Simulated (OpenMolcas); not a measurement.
# Ir⁶⁺ among point charges: CASSCF and CASPT2 levels and susceptibility, part 2 of 2

Aim: the splitting of the states of Ir⁶⁺ in the field of 8 point charges, its lowest levels with spin-orbit coupling and its magnetic susceptibility.

OpenMolcas 26.06; ANO-RCC-VTZP, DKH2, active space 3 electrons in 5 orbitals (5d), orbitals: per spin and parity. Surroundings: 8 point charges of -1.2 e arranged as a cube (Oh), 2.01 Å from the ion. Earlier steps stand in the parts before.

### 6 CASPT2: IPEA 0.25, imaginary shift 0.1 (closed shells correlated: 5s 5p)

a.inp

```
>>> COPY JOB001 $Project.JobIph
&CASPT2
Multistate=10 1 2 3 4 5 6 7 8 9 10
NoMult
Frozen=14 16
IPEA=0.25
Imaginary=0.1
MaxIter=60
WThr=0.0 0.3 0.05
PrWF=0.5
NoMix
>>> COPY JOB002 $Project.JobIph
&CASPT2
Multistate=40 1 2 3 4 5 6 7 8 9 10 11 12 13 14 15 16 17 18 19 20 21 22
23 24 25 26 27 28 29 30 31 32 33 34 35 36 37 38 39 40
NoMult
Frozen=14 16
IPEA=0.25
Imaginary=0.1
MaxIter=60
WThr=0.0 0.3 0.05
PrWF=0.5
NoMix
```

Output:

```text
Orbital specifications:
      -----------------------

      Symmetry species                           1   2
                                                ag  au
      Frozen orbitals                           14  16
      Inactive orbitals                          1   3
      Active orbitals                            5   0
      Secondary orbitals                        22  23
      Deleted orbitals                           0   0
      Number of basis functions                 42  42
Type of calculation                        SS-CASPT2
      Fock operator                              state-specific
      IPEA shift                                 0.25
      Real shift                                 0.00
      Imaginary shift                            0.10
      The input orbitals will be transformed to quasi-canonical
Reference energy:      -17817.6813643042
      E2 (Non-variational):      -0.2327710808
      Shift correction:          -0.0000563566
      E2 (Variational):          -0.2328274374
      Total energy:          -17817.9141917416
      Residual norm:              0.0000004537
      Reference weight:           0.96694
      Contributions to the CASPT2 correlation energy
      Active & Virtual Only:         -0.0144975414
      One Inactive Excited:          -0.1086984497
      Two Inactive Excited:          -0.1095750897
Reference energy:      -17817.6813643042
      E2 (Non-variational):      -0.2324333497
      Shift correction:          -0.0000559779
      E2 (Variational):          -0.2324893275
      Total energy:          -17817.9138536317
      Residual norm:              0.0000003993
      Reference weight:           0.96705
      Contributions to the CASPT2 correlation energy
      Active & Virtual Only:         -0.0144253911
      One Inactive Excited:          -0.1085238182
      Two Inactive Excited:          -0.1094841404
::    CASPT2 Root  1     Total energy: -17817.91419174
::    CASPT2 Root  2     Total energy: -17817.91385363
::    CASPT2 Root  3     Total energy: -17817.91356128
::    CASPT2 Root  4     Total energy: -17817.90130702
::    CASPT2 Root  5     Total energy: -17817.90106738
::    CASPT2 Root  6     Total energy: -17817.90051879
::    CASPT2 Root  7     Total energy: -17817.88155038
::    CASPT2 Root  8     Total energy: -17817.84679413
::    CASPT2 Root  9     Total energy: -17817.84695661
::    CASPT2 Root 10     Total energy: -17817.84675476
Orbital specifications:
      -----------------------

      Symmetry species                           1   2
                                                ag  au
      Frozen orbitals                           14  16
      Inactive orbitals                          1   3
      Active orbitals                            5   0
      Secondary orbitals                        22  23
      Deleted orbitals                           0   0
      Number of basis functions                 42  42
Type of calculation                        SS-CASPT2
      Fock operator                              state-specific
      IPEA shift                                 0.25
      Real shift                                 0.00
      Imaginary shift                            0.10
      The input orbitals will be transformed to quasi-canonical
Reference energy:      -17817.6138187291
      E2 (Non-variational):      -0.2396433669
      Shift correction:          -0.0000651013
      E2 (Variational):          -0.2397084682
      Total energy:          -17817.8535271973
      Residual norm:              0.0000003337
      Reference weight:           0.96527
      Contributions to the CASPT2 correlation energy
      Active & Virtual Only:         -0.0207417406
      One Inactive Excited:          -0.1084905516
      Two Inactive Excited:          -0.1104110746
Reference energy:      -17817.6138187291
      E2 (Non-variational):      -0.2396330777
      Shift correction:          -0.0000648211
      E2 (Variational):          -0.2396978988
      Total energy:          -17817.8535166279
      Residual norm:              0.0000003325
      Reference weight:           0.96529
      Contributions to the CASPT2 correlation energy
      Active & Virtual Only:         -0.0207315921
      One Inactive Excited:          -0.1084904363
      Two Inactive Excited:          -0.1104110492
::    CASPT2 Root  1     Total energy: -17817.85352720
::    CASPT2 Root  2     Total energy: -17817.85351663
::    CASPT2 Root  3     Total energy: -17817.84693328
::    CASPT2 Root  4     Total energy: -17817.84693248
::    CASPT2 Root  5     Total energy: -17817.84626150
::    CASPT2 Root  6     Total energy: -17817.84539444
::    CASPT2 Root  7     Total energy: -17817.84552297
::    CASPT2 Root  8     Total energy: -17817.84550054
::    CASPT2 Root  9     Total energy: -17817.83726382
::    CASPT2 Root 10     Total energy: -17817.83250061
::    CASPT2 Root 11     Total energy: -17817.83279920
::    CASPT2 Root 12     Total energy: -17817.83273219
::    CASPT2 Root 13     Total energy: -17817.82164766
::    CASPT2 Root 14     Total energy: -17817.82174766
::    CASPT2 Root 15     Total energy: -17817.82158029
::    CASPT2 Root 16     Total energy: -17817.82041922
::    CASPT2 Root 17     Total energy: -17817.82035716
::    CASPT2 Root 18     Total energy: -17817.82058348
::    CASPT2 Root 19     Total energy: -17817.81324852
::    CASPT2 Root 20     Total energy: -17817.81343260
::    CASPT2 Root 21     Total energy: -17817.80601827
::    CASPT2 Root 22     Total energy: -17817.80603902
::    CASPT2 Root 23     Total energy: -17817.80602455
::    CASPT2 Root 24     Total energy: -17817.80823560
::    CASPT2 Root 25     Total energy: -17817.80825263
::    CASPT2 Root 26     Total energy: -17817.80721925
::    CASPT2 Root 27     Total energy: -17817.80722440
::    CASPT2 Root 28     Total energy: -17817.80715004
::    CASPT2 Root 29     Total energy: -17817.76600649
::    CASPT2 Root 30     Total energy: -17817.76595045
```

This run took 8.8 s in all on 1 thread of Arm Neoverse V1, shared host.

SS-CASPT2: lowest energy less the reference's lowest, -0.2325 hartree; reference weights 0.960 to 0.967.

States without spin-orbit coupling:

| state | degeneracy | E (cm-1) | free-ion L (%) |
| --- | --- | --- | --- |
| 4T1 | 3 | 0 | F (99) |
| 4T2 | 3 | 2832 | F (100) |
| 4A2 | 1 | 7093 | F (100) |
| 2E | 2 | 13245 | G (66) |
| 4T1 | 3 | 14712 | P (99) |
| 2T2 | 3 | 14740 | G (92) |
| 2T1 | 3 | 15011 | G (79) |
| 2A1 | 1 | 16813 | G (100) |
| 2T1 | 3 | 17819 | P (68) |
| 2T2 | 3 | 20238 | H (75) |
| 2T1 | 3 | 20502 | H (86) |
| 2E | 2 | 22063 | H (78) |
| 2E | 2 | 23182 | D (82) |
| 2T2 | 3 | 23412 | D (77) |
| 2T1 | 3 | 23668 | H (62) |
| 2T2 | 3 | 32462 | F (98) |
| 2T1 | 3 | 32589 | F (97) |
| 2A2 | 1 | 33574 | F (100) |
| 2T2 | 3 | 51936 | D (98) |
| 2E | 2 | 52240 | D (100) |

With spin-orbit coupling:

```
E (cm-1)  Degeneracy  Label  2S+1               g
       0           4     Γ8     4                
    7540           2     Γ7     4  1.97 1.97 1.97
    9050           4     Γ8     4                
   14430           2     Γ7     4  3.67 3.67 3.67
   14470           4     Γ8     4                
   14930           2     Γ6     4  2.00 2.00 2.00
   16680           4     Γ8     4                
   17170           2     Γ6     4  3.63 3.63 3.63
   18830           4     Γ8     4                
   19410           4     Γ8     2                
   20200           2     Γ6     4  2.07 2.07 2.07
   27250           2     Γ7     2  2.89 2.89 2.89
   27680           4     Γ8     2                
   28130           2     Γ6     2  0.45 0.45 0.45
   29070           4     Γ8     2                
   29550           2     Γ6     2  2.16 2.16 2.16
   30120           2     Γ7     4  2.56 2.56 2.56
   30160           4     Γ8     4                
   30850           4     Γ8     2                
   34910           4     Γ8     2                
   35830           2     Γ6     2  1.34 1.34 1.34
   37850           4     Γ8     2                
   38080           2     Γ6     2  3.83 3.83 3.83
   38780           2     Γ7     2  3.80 3.80 3.80
```

Powder χT (cm³ K/mol): 0.11 at 2 K, 0.11 at 5 K, 0.11 at 10 K, 0.11 at 20 K, 0.11 at 50 K, 0.12 at 100 K, 0.12 at 150 K, 0.12 at 200 K, 0.12 at 250 K, 0.13 at 300 K.

A ligand-field fit to the states below 45000 cm-1 gives 10Dq = -3705 cm-1, B = 814 cm-1 and C = 3578 cm-1 (C/B = 4.40), with a deviation of 317 cm-1.

### 7 The methods side by side

A. CASSCF
B. SS-CASPT2, IPEA 0.25, imaginary shift 0.1 (closed shells correlated: 5s 5p)

| method | ground state | first state of that spin (cm-1) | first gap with spin-orbit (cm-1) | χT at 300 K |
| --- | --- | --- | --- | --- |
| A | 4T1 | 4T2 3137 | 7107.6 | 0.12 |
| B | 4T1 | 4T2 2832 | 7537.9 | 0.13 |

### 8 Outcome

This closing draws on all 2 parts.

| quantity | value |
| --- | --- |
| method | SS-CASPT2, IPEA 0.25, imaginary shift 0.1 (closed shells correlated: 5s 5p) |
| spin-free ground state | 4T1, 3-fold in its orbital part |
| first state of the same spin within the active space | 4T2 at 2830 cm⁻¹ |
| lowest level | 4-fold Γ8 |
| next level | 7537.9 cm⁻¹ |
| χT at 300 K | 0.13 cm³ K/mol |
| effective moment at 300 K | 1.01 μB |

Cost by method:

| method | time of its own steps | time with the reference |
| --- | --- | --- |
| A. CASSCF | 11 s | 11 s |
| B. SS-CASPT2, IPEA 0.25, imaginary shift 0.1, +5s 5p | 8.8 s | 20 s |

Times are of one thread on a shared host.

**Reading.** The spin-free ground state (4T1) comes to 99 % from free-ion F terms and keeps the highest spin of the shell. χT at 300 K is 0.13, against 1.88 cm³ K/mol for the spin alone, so spin-orbit coupling lowers it. A ligand-field fit to the states below 45000 cm-1 gives 10Dq = -3705 cm-1, B = 814 cm-1 and C = 3578 cm-1 (C/B = 4.40), with a deviation of 317 cm-1. CASPT2 does not keep the components of a term degenerate, and the means are used. The field of point charges can differ much from that of real complexes. This is an electrostatic model: the charges have no orbitals.
